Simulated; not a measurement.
# BeCdTeSe: from a guess to a relaxed structure

The task: take a trial cell of BeCdTeSe to zero force and stress.

Computed with an electronic-structure code (DFT PBE, scalar-relativistic, plane waves, PAW, unless a step's input says otherwise).

### Step 1. Starting point

Symmetry: P4/mmm, No. 123, tetragonal system. Conventional cell: a = 4.118 Å, b = 4.118 Å, c = 5.811 Å, α = 90.00°, β = 90.00°, γ = 90.00°. Around Be (site symmetry 4/mmm) lie 2 Cd at 2.91 Å and 4 Te at 2.91 Å. Cd (site symmetry 4/mmm) has 2 Be at 2.91 Å and 4 Se at 2.91 Å in its first shell of neighbours. Te (site symmetry 4/mmm) is surrounded by 2 Se at 2.91 Å and 4 Be at 2.91 Å. Se (site symmetry 4/mmm) is surrounded by 2 Te at 2.91 Å and 4 Cd at 2.91 Å.

Coordinates:

```
CELL_PARAMETERS angstrom
4.11821 0.00000 0.00000
0.00000 4.11821 0.00000
0.00000 0.00000 5.81056
ATOMIC_POSITIONS crystal
Be 0.50000 0.50000 0.00000
Cd 0.50000 0.50000 0.50000
Te 0.00000 0.00000 0.00000
Se 0.00000 0.00000 0.50000
```

A structure generator made this guess: species swapped into a database cell of SnTePbSe (P4/mmm, No. 123), with Cd on the Sn sites, Be on the Te sites and Te on the Pb sites. Lengths come from tabulated atomic sizes and are only a guess.

### Step 2. Probe: one point on a coarse mesh

File input.yaml:

```yaml
crystal:
  lattice:
    - [4.11820546, 0.0, 0.0]
    - [0.0, 4.11820546, 0.0]
    - [0.0, 0.0, 5.8105575]
  atoms:
    - { symbol: Be, position: [0.5, 0.5, 0.0] }
    - { symbol: Cd, position: [0.5, 0.5, 0.5] }
    - { symbol: Te, position: [0.0, 0.0, 0.0] }
    - { symbol: Se, position: [0.0, 0.0, 0.5] }
basis:
  ecutwfc: 420
kpoints:
  mp_grid: { grid: [4, 4, 4] }
hamiltonian:
  xc: pbe
scf:
  occupations: { method: gaussian, width: 0.1 }
  lower_state_search: "off"
output:
  forces: true
  stress: true
  eigenvalues: true
```

Started as:

```
$ dft run input.yaml --threads 1 --pin off --max-ram 2560MiB --backend cpu --events-out ev --progress --plain --runs-dir out
```

Standard output (excerpt; [...] marks lines left out):

```text
Warning: RAYON_NUM_THREADS=1 ignored (pool sized by the plan → 1); use --threads N
[...]
Pseudopotentials: kind: paw
Pseudopotential: Be, paw, valence charge 2, recommended cutoff 420 eV (normal), Be.paw
Pseudopotential: Cd, paw, valence charge 20, recommended cutoff 420 eV (normal), Cd.paw
Pseudopotential: Te, paw, valence charge 16, recommended cutoff 420 eV (normal), Te.paw
Pseudopotential: Se, paw, valence charge 16, recommended cutoff 420 eV (normal), Se.paw
Functional definition: PBE
[...]
Crystal: 4 atoms, lattice volume = 98.545 Å³
Basis set: ecut = 420 eV, 1923 PW (Γ), exchange–correlation on 60×60×80 points (8 copies of the dense FFT grid, shifted against one another)
[...]
SCF converged after 7 iterations
Free energy (F): -20795.276369 eV
[...]
E sigma→0 (E₀):  -20795.272889 eV
Entropy (-TS):   -0.006961 eV (-1.740 meV/atom)
Fermi energy:    8.636241 eV
[...]
--- Forces (eV/Å), atoms counted from 1 ---
  atom   1  Be     0.00000000    -0.00000000     0.00000000
  atom   2  Cd     0.00000000     0.00000000     0.00000000
  atom   3  Te     0.00000000     0.00000000     0.00000000
  atom   4  Se    -0.00000000     0.00000000     0.00000000
[...]
--- Stress (GPa, compression-positive) ---
       -4.508587       0.000000       0.000000
        0.000000      -4.508587       0.000000
        0.000000       0.000000      -0.810352
  P = ⅓ Tr σ = -3.2758 GPa (-32.758 kbar)
--- Band table (eV; the first three rows and the last of 18) ---
[...]
```

Wall time 8.8 s (1 thread of Intel Xeon at 2.50GHz (Skylake/Cascade Lake), shared host); peak memory 0.42 GiB.

The probe gives pressure -3.3 GPa, largest force 0.00 eV/Å, gap on this mesh none (metal). The coarse relaxation is skipped.

[end of part 1 of 3]
